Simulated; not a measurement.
**Ba2NF: energies, forces and stress near the listed structure**

A set of self-consistent runs on Ba2NF under moves of single atoms, further strains and shifts, distortions that keep the symmetry, other functionals, to map its energy surface near the listed cell.

Program: an electronic-structure code. Level of theory: DFT PBEsol, scalar-relativistic, plane waves, PAW. These are calculated values, not measurements.

### 1 The system as given

The structure is tetragonal, space group P4/mmm (No. 123). The conventional cell has a = 4.108 Å, b = 4.108 Å, c = 5.599 Å, α = 90.00°, β = 90.00°, γ = 90.00°. Ba (site symmetry 4/mmm) is surrounded by 2 N at 2.80 Å and 4 F at 2.90 Å. Ba (site symmetry 4/mmm) has 2 F at 2.80 Å and 4 N at 2.90 Å as nearest neighbours. N (site symmetry 4/mmm) has 6 Ba at 2.80 to 2.90 Å as nearest neighbours. Around F (site symmetry 4/mmm) lie 6 Ba at 2.80 to 2.90 Å.

Structure file:

```cif
data_structure
_symmetry_space_group_name_H-M 'P 1'
_symmetry_Int_Tables_number 1
_cell_length_a 4.1082
_cell_length_b 4.1082
_cell_length_c 5.5988
_cell_angle_alpha 90.000
_cell_angle_beta 90.000
_cell_angle_gamma 90.000
_cell_volume 94.49
loop_
_atom_site_label
_atom_site_type_symbol
_atom_site_fract_x
_atom_site_fract_y
_atom_site_fract_z
_atom_site_occupancy
Ba1 Ba 0.00000 0.00000 0.00000 1
Ba2 Ba 0.50000 0.50000 0.50000 1
N1 N 0.00000 0.00000 0.50000 1
F1 F 0.50000 0.50000 0.00000 1
```

The structure comes from the Materials Project (structure only).

### 2 Functional and cell changed: r2SCAN

What differs from the listed cell: strain xx, yy, zz, yz, xz, xy = +2.9, +2.9, +2.9, +0.0, +0.0, +0.0 %.

File input.yaml:

```yaml
crystal:
  lattice:
    - [4.2267996185, 0.0, 0.0]
    - [0.0, 4.2267996185, 0.0]
    - [0.0, 0.0, 5.7603931146]
  atoms:
    - { symbol: Ba, position: [0.0, 0.0, 0.0] }
    - { symbol: Ba, position: [0.5, 0.5, 0.5] }
    - { symbol: "N", position: [0.0, 0.0, 0.5] }
    - { symbol: F, position: [0.5, 0.5, 0.0] }
basis:
  ecutwfc: 500
kpoints:
  mp_grid: { grid: [10, 10, 8] }
hamiltonian:
  xc: r2scan
scf:
  occupations: { method: gaussian, width: 0.1 }
output:
  forces: true
  stress: true
  eigenvalues: true
  populations: true
```

Run with:

```sh
$ dft run input.yaml --threads 1 --pin off --max-ram 1331MiB --backend cpu --events-out ev --progress --plain --runs-dir out
```

The log of the run, shortened:

```text
Warning: RAYON_NUM_THREADS=1 ignored (pool sized by the plan → 1); use --threads N
[...]
Pseudopotentials: kind: paw
Pseudopotential: Ba, paw, valence charge 10, recommended cutoff 500 eV (meta_gga), Ba.paw
Pseudopotential: N, paw, valence charge 5, recommended cutoff 500 eV (meta_gga), N.paw
Pseudopotential: F, paw, valence charge 7, recommended cutoff 500 eV (meta_gga), F.paw
Functional definition: r2SCAN
[...]
Crystal: 4 atoms, lattice volume = 102.914 Å³
Basis set: ecut = 500 eV, 2605 PW (Γ), exchange–correlation on 128×128×180 points (64 copies of the dense FFT grid, shifted against one another)
Bands: 20, of which v1, the nominal top of the filled ones, is band 16 counted from 1 (15 counted from 0)
Symmetry: 16 space group operations
Space group: P4/mmm (ITA 123), of the structure as read, at distance tolerance 4.7e-5 Å
k-points: 105 of 800
[...]
SCF iter   1: F=—  HF=-13127.527649 eV  |F-HF|=—  |Δ(HF+E_count)|=         —  Δρ=1.29e-2  dr2=4.19e-1  dr2_τ=8.53e-2  ethr=1.77e-3  ⟨swp⟩=6.8  Hψ=12241  notcnv=0
[...]
SCF iter  10: F=-13127.579134 eV  HF=-13127.579134 eV  |F-HF|=3.06e-10  |Δ(HF+E_count)|=   1.21e-8  Δρ=1.02e-6  dr2=1.90e-9  dr2_τ=4.33e-11  ethr=3.13e-10  ⟨swp⟩=5.6  Hψ=10520  notcnv=0
[...]
SCF converged after 10 iterations
Free energy (F): -13127.579134 eV
[...]
E sigma→0 (E₀):  -13127.578652 eV
Entropy (-TS):   -0.000964 eV (-0.241 meV/atom)
Fermi energy:    8.615739 eV
[...]
--- Forces (eV/Å), atoms counted from 1 ---
  atom   1  Ba    -0.00000000     0.00000000     0.00000000
  atom   2  Ba     0.00000000    -0.00000000    -0.00000000
  atom   3  N      0.00000000     0.00000000     0.00000000
  atom   4  F     -0.00000000    -0.00000000    -0.00000000
[...]
--- Stress (GPa, compression-positive) ---
       -4.605178       0.000000      -0.000000
        0.000000      -4.605178       0.000000
       -0.000000       0.000000      -6.677534
  P = ⅓ Tr σ = -5.2960 GPa (-52.960 kbar)
--- Band table (eV; the first three rows and the last of 105) ---
  k-point 0: bands = ["-21.1734", "-19.7547", "-18.0206", "-6.0240", "-6.0240", "-5.8876", "-4.8273", "-4.2607", "-4.2607", "-3.5441", "1.5945", "1.5945", "1.8545", "8.4674", "8.5471", "8.6012", "8.6012", "8.8127", "11.1164", "11.1164"]
[...]
--- Löwdin populations: 4 sites ---
  site symbol       q [e]
     0     Ba      8.2944
     1     Ba      8.3942
     2      N      6.6597
     3      F      7.7910
  spilling = 0.026897 (of n_electrons = 32.000000)
```

Run time: 68 s. Hardware: 1 thread of an x86-64 CPU, shared host; peak memory 0.71 GiB.

By site:

| atom | Löwdin electrons |
| --- | --- |
| Ba1 | 8.29 |
| Ba2 | 8.39 |
| N3 | 6.66 |
| F4 | 7.79 |

The Löwdin counts miss 0.86 of the 32 electrons, which the atomic orbitals do not span, so they are no charges.

### 3 A single atom displaced

The change: atom 4 (F) moved by 0.04 Å.

File input.yaml:

```yaml
crystal:
  lattice:
    - [4.108196, 0.0, 0.0]
    - [0.0, 4.108196, 0.0]
    - [0.0, 0.0, 5.598757]
  atoms:
    - { symbol: Ba, position: [0.0, 0.0, 0.0] }
    - { symbol: Ba, position: [0.5, 0.5, 0.5] }
    - { symbol: "N", position: [0.0, 0.0, 0.5] }
    - { symbol: F, position: [0.5, 0.510953713, 0.0] }
basis:
  ecutwfc: 420
kpoints:
  mp_grid: { grid: [10, 10, 8] }
hamiltonian:
  xc: pbesol
scf:
  occupations: { method: gaussian, width: 0.1 }
output:
  forces: true
  stress: true
  eigenvalues: true
```

Run with:

```sh
$ dft run input.yaml --threads 1 --pin off --max-ram 1331MiB --backend cpu --events-out ev --progress --plain --runs-dir out
```

The log of the run, shortened:

```text
Warning: RAYON_NUM_THREADS=1 ignored (pool sized by the plan → 1); use --threads N
[...]
[... 1 set-up line as earlier in the session ...]
Pseudopotential: Ba, paw, valence charge 10, recommended cutoff 420 eV (normal), Ba.paw
Pseudopotential: N, paw, valence charge 5, recommended cutoff 420 eV (normal), N.paw
Pseudopotential: F, paw, valence charge 7, recommended cutoff 420 eV (normal), F.paw
Functional definition: PBEsol
[...]
Crystal: 4 atoms, lattice volume = 94.492 Å³
Basis set: ecut = 420 eV, 1835 PW (Γ), exchange–correlation on 60×60×80 points (8 copies of the dense FFT grid, shifted against one another)
Bands: 20, of which v1, the nominal top of the filled ones, is band 16 counted from 1 (15 counted from 0)
Symmetry: 4 space group operations
Space group: Pmm2 (ITA 25), of the structure as read, at distance tolerance 4.6e-5 Å
k-points: 180 of 800 (time reversal used)
[...]
SCF converged after 7 iterations
Free energy (F): -12907.873236 eV
[...]
E sigma→0 (E₀):  -12907.871559 eV
Entropy (-TS):   -0.003353 eV (-0.838 meV/atom)
Fermi energy:    9.307039 eV
[...]
--- Forces (eV/Å), atoms counted from 1 ---
  atom   1  Ba     0.00000000     0.00311993     0.00000000
  atom   2  Ba     0.00000000     0.02140051     0.00000000
  atom   3  N      0.00000000     0.01143450     0.00000000
  atom   4  F      0.00000000    -0.03598946     0.00000000
[...]
--- Stress (GPa, compression-positive) ---
       -3.078888       0.000000       0.000000
        0.000000      -3.082748       0.000000
        0.000000       0.000000      -4.366176
  P = ⅓ Tr σ = -3.5093 GPa (-35.093 kbar)
--- Band table (eV; the first three rows and the last of 180) ---
  k-point 0: bands = ["-19.1454", "-17.7882", "-15.6843", "-4.4753", "-4.3587", "-4.3576", "-3.2074", "-2.6651", "-2.6651", "-2.0841", "2.7128", "2.7144", "3.0541", "9.0457", "9.3117", "9.3394", "9.3395", "9.4404", "11.7218", "11.7236"]
[...]
```

Wall time 59 s (1 thread of an x86-64 CPU, shared host); peak memory 0.57 GiB.

### 4 One atom moved

The change: atom 3 (N) moved by 0.15 Å.

Changes to input.yaml since step 3:

```diff
@@ -8,4 +8,4 @@
     - { symbol: Ba, position: [0.5, 0.5, 0.5] }
-    - { symbol: "N", position: [0.0, 0.0, 0.5] }
-    - { symbol: F, position: [0.5, 0.510953713, 0.0] }
+    - { symbol: "N", position: [-0.0112579828, -0.0259286558, 0.5169573354] }
+    - { symbol: F, position: [0.5, 0.5, 0.0] }
 basis:
```

Run with:

```sh
$ dft run input.yaml --threads 1 --pin off --max-ram 1331MiB --backend cpu --events-out ev --progress --plain --runs-dir out
```

The log of the run, shortened:

```text
Warning: RAYON_NUM_THREADS=1 ignored (pool sized by the plan → 1); use --threads N
[...]
[... 5 set-up lines as earlier in the session ...]
[...]
Crystal: 4 atoms, lattice volume = 94.492 Å³
Basis set: ecut = 420 eV, 1835 PW (Γ), exchange–correlation on 60×60×80 points (8 copies of the dense FFT grid, shifted against one another)
Bands: 20, of which v1, the nominal top of the filled ones, is band 16 counted from 1 (15 counted from 0)
Symmetry: 1 space group operations
Space group: P1 (ITA 1), of the structure as read, at distance tolerance 4.6e-5 Å
k-points: 404 of 800 (time reversal used)
[...]
SCF converged after 7 iterations
Free energy (F): -12907.895989 eV
[...]
E sigma→0 (E₀):  -12907.895102 eV
Entropy (-TS):   -0.001775 eV (-0.444 meV/atom)
Fermi energy:    9.329156 eV
[...]
--- Forces (eV/Å), atoms counted from 1 ---
  atom   1  Ba     0.04318060     0.10197989    -0.28209606
  atom   2  Ba     0.02806140     0.08038951     0.03832554
  atom   3  N     -0.06044701    -0.15775383     0.19100294
  atom   4  F     -0.01073597    -0.02447780     0.05274428
[...]
--- Stress (GPa, compression-positive) ---
       -3.134844       0.168603      -0.046169
        0.168603      -3.169466      -0.106903
       -0.046169      -0.106903      -4.385270
  P = ⅓ Tr σ = -3.5632 GPa (-35.632 kbar)
--- Band table (eV; the first three rows and the last of 404) ---
  k-point 0: bands = ["-19.1381", "-17.7902", "-15.6727", "-4.4900", "-4.3533", "-4.3502", "-3.2092", "-2.7197", "-2.6702", "-2.0182", "2.7251", "2.7274", "3.0666", "8.9263", "9.2619", "9.3057", "9.4084", "9.4602", "11.7398", "11.7692"]
[...]
```

Wall time 2.3 min (1 thread of an x86-64 CPU, shared host); peak memory 0.87 GiB.

Sizes of the forces (eV/Å): Ba1 0.30, Ba2 0.09, N3 0.25, F4 0.06.

### 5 A distortion that keeps the symmetry

What differs from the listed cell: strain xx, yy, zz, yz, xz, xy = -6.2, -6.2, +2.8, +0.0, +0.0, +0.0 %.

File input.yaml:

```yaml
crystal:
  lattice:
    - [3.8529127006, 0.0, 0.0]
    - [0.0, 3.8529127006, 0.0]
    - [0.0, 0.0, 5.75473837]
  atoms:
    - { symbol: Ba, position: [0.0, 0.0, 0.0] }
    - { symbol: Ba, position: [0.5, 0.5, 0.5] }
    - { symbol: "N", position: [0.0, 0.0, 0.5] }
    - { symbol: F, position: [0.5, 0.5, 0.0] }
basis:
  ecutwfc: 420
kpoints:
  mp_grid: { grid: [10, 10, 8] }
hamiltonian:
  xc: pbesol
scf:
  occupations: { method: gaussian, width: 0.1 }
output:
  forces: true
  stress: true
  eigenvalues: true
```

Run with:

```sh
$ dft run input.yaml --threads 1 --pin off --max-ram 1331MiB --backend cpu --events-out ev --progress --plain --runs-dir out
```

The log of the run, shortened:

```text
Warning: RAYON_NUM_THREADS=1 ignored (pool sized by the plan → 1); use --threads N
[...]
[... 5 set-up lines as earlier in the session ...]
[...]
Crystal: 4 atoms, lattice volume = 85.429 Å³
Basis set: ecut = 420 eV, 1707 PW (Γ), exchange–correlation on 54×54×80 points (8 copies of the dense FFT grid, shifted against one another)
Bands: 20, of which v1, the nominal top of the filled ones, is band 16 counted from 1 (15 counted from 0)
[... 1 set-up line as earlier in the session ...]
Space group: P4/mmm (ITA 123), of the structure as read, at distance tolerance 4.4e-5 Å
k-points: 105 of 800
[...]
SCF converged after 7 iterations
Free energy (F): -12907.798065 eV
[...]
E sigma→0 (E₀):  -12907.794696 eV
Entropy (-TS):   -0.006737 eV (-1.684 meV/atom)
Fermi energy:    10.532777 eV
[...]
--- Forces (eV/Å), atoms counted from 1 ---
  atom   1  Ba    -0.00000000     0.00000000     0.00000000
  atom   2  Ba     0.00000000     0.00000000     0.00000000
  atom   3  N     -0.00000000     0.00000000     0.00000000
  atom   4  F      0.00000000     0.00000000     0.00000000
[...]
--- Stress (GPa, compression-positive) ---
        4.348001       0.000000       0.000000
        0.000000       4.348001       0.000000
        0.000000       0.000000      -4.143939
  P = ⅓ Tr σ = 1.5174 GPa (15.174 kbar)
--- Band table (eV; the first three rows and the last of 105) ---
  k-point 0: bands = ["-18.1005", "-16.1784", "-14.8250", "-3.4657", "-3.1312", "-3.1312", "-1.6234", "-1.1193", "-0.9752", "-0.9752", "3.6610", "3.6610", "3.8218", "10.0551", "10.1782", "10.6093", "10.6093", "10.9860", "13.1157", "13.1888"]
[...]
```

Wall time 22 s (1 thread of an x86-64 CPU, shared host); peak memory 0.46 GiB.

### 6 A distortion that keeps the symmetry

The change: strain xx, yy, zz, yz, xz, xy = -5.5, -5.5, +0.5, +0.0, +0.0, +0.0 %.

Changes to input.yaml since step 5:

```diff
@@ -2,5 +2,5 @@
   lattice:
-    - [3.8529127006, 0.0, 0.0]
-    - [0.0, 3.8529127006, 0.0]
-    - [0.0, 0.0, 5.75473837]
+    - [3.8803965318, 0.0, 0.0]
+    - [0.0, 3.8803965318, 0.0]
+    - [0.0, 0.0, 5.6242313444]
   atoms:
```

Run with:

```sh
$ dft run input.yaml --threads 1 --pin off --max-ram 1331MiB --backend cpu --events-out ev --progress --plain --runs-dir out
```

The log of the run, shortened:

```text
Warning: RAYON_NUM_THREADS=1 ignored (pool sized by the plan → 1); use --threads N
[...]
[... 5 set-up lines as earlier in the session ...]
[...]
Crystal: 4 atoms, lattice volume = 84.687 Å³
Basis set: ecut = 420 eV, 1675 PW (Γ), exchange–correlation on 54×54×80 points (8 copies of the dense FFT grid, shifted against one another)
Bands: 20, of which v1, the nominal top of the filled ones, is band 16 counted from 1 (15 counted from 0)
[... 2 set-up lines as earlier in the session ...]
k-points: 105 of 800
[...]
SCF converged after 7 iterations
Free energy (F): -12907.867383 eV
[...]
E sigma→0 (E₀):  -12907.864627 eV
Entropy (-TS):   -0.005514 eV (-1.378 meV/atom)
Fermi energy:    10.598112 eV
[...]
--- Forces (eV/Å), atoms counted from 1 ---
  atom   1  Ba     0.00000000     0.00000000     0.00000000
  atom   2  Ba     0.00000000    -0.00000000     0.00000000
  atom   3  N      0.00000000    -0.00000000     0.00000000
  atom   4  F      0.00000000     0.00000000     0.00000000
[...]
--- Stress (GPa, compression-positive) ---
        3.923695       0.000000       0.000000
        0.000000       3.923695       0.000000
        0.000000       0.000000      -2.010434
  P = ⅓ Tr σ = 1.9457 GPa (19.457 kbar)
--- Band table (eV; the first three rows and the last of 105) ---
  k-point 0: bands = ["-17.8947", "-16.1258", "-14.7077", "-3.3322", "-2.9725", "-2.9725", "-1.5412", "-1.0236", "-0.9273", "-0.9273", "3.7637", "3.7637", "4.0180", "10.1441", "10.4192", "10.6759", "10.6759", "11.1538", "13.2223", "13.2223"]
[...]
```

Wall time 21 s (1 thread of an x86-64 CPU, shared host); peak memory 0.46 GiB.

### 7 Summary of results

| step | case | energy (meV/atom) | pressure (GPa) | largest force (eV/Å) | gap on the mesh (eV) |
| --- | --- | --- | --- | --- | --- |
| 2 | functional and cell changed: r2SCAN | n/a | -5.3 | 0.00 | 0.00 |
| 3 | a single atom displaced | +0.0 | -3.5 | 0.04 | 0.00 |
| 4 | one atom moved | -5.9 | -3.6 | 0.30 | 0.04 |
| 5 | a distortion that keeps the symmetry | +19.2 | 1.5 | 0.00 | 0.00 |
| 6 | a distortion that keeps the symmetry | +1.7 | 1.9 | 0.00 | 0.00 |

Energies are counted from step 3, with the smearing taken to zero. Other atoms or functionals have another zero of energy (n/a). A gap of 0.00 means none on the mesh at this level.

Among the distorted cells of the listed formula and level the largest force, 0.30 eV/Å, acts on Ba1 in step 4. Among the distorted cells of the listed formula and level the gap runs from none (metal) to 0.04 eV. The final runs have no spin polarisation, so no magnetic state was tried and one may lie lower.
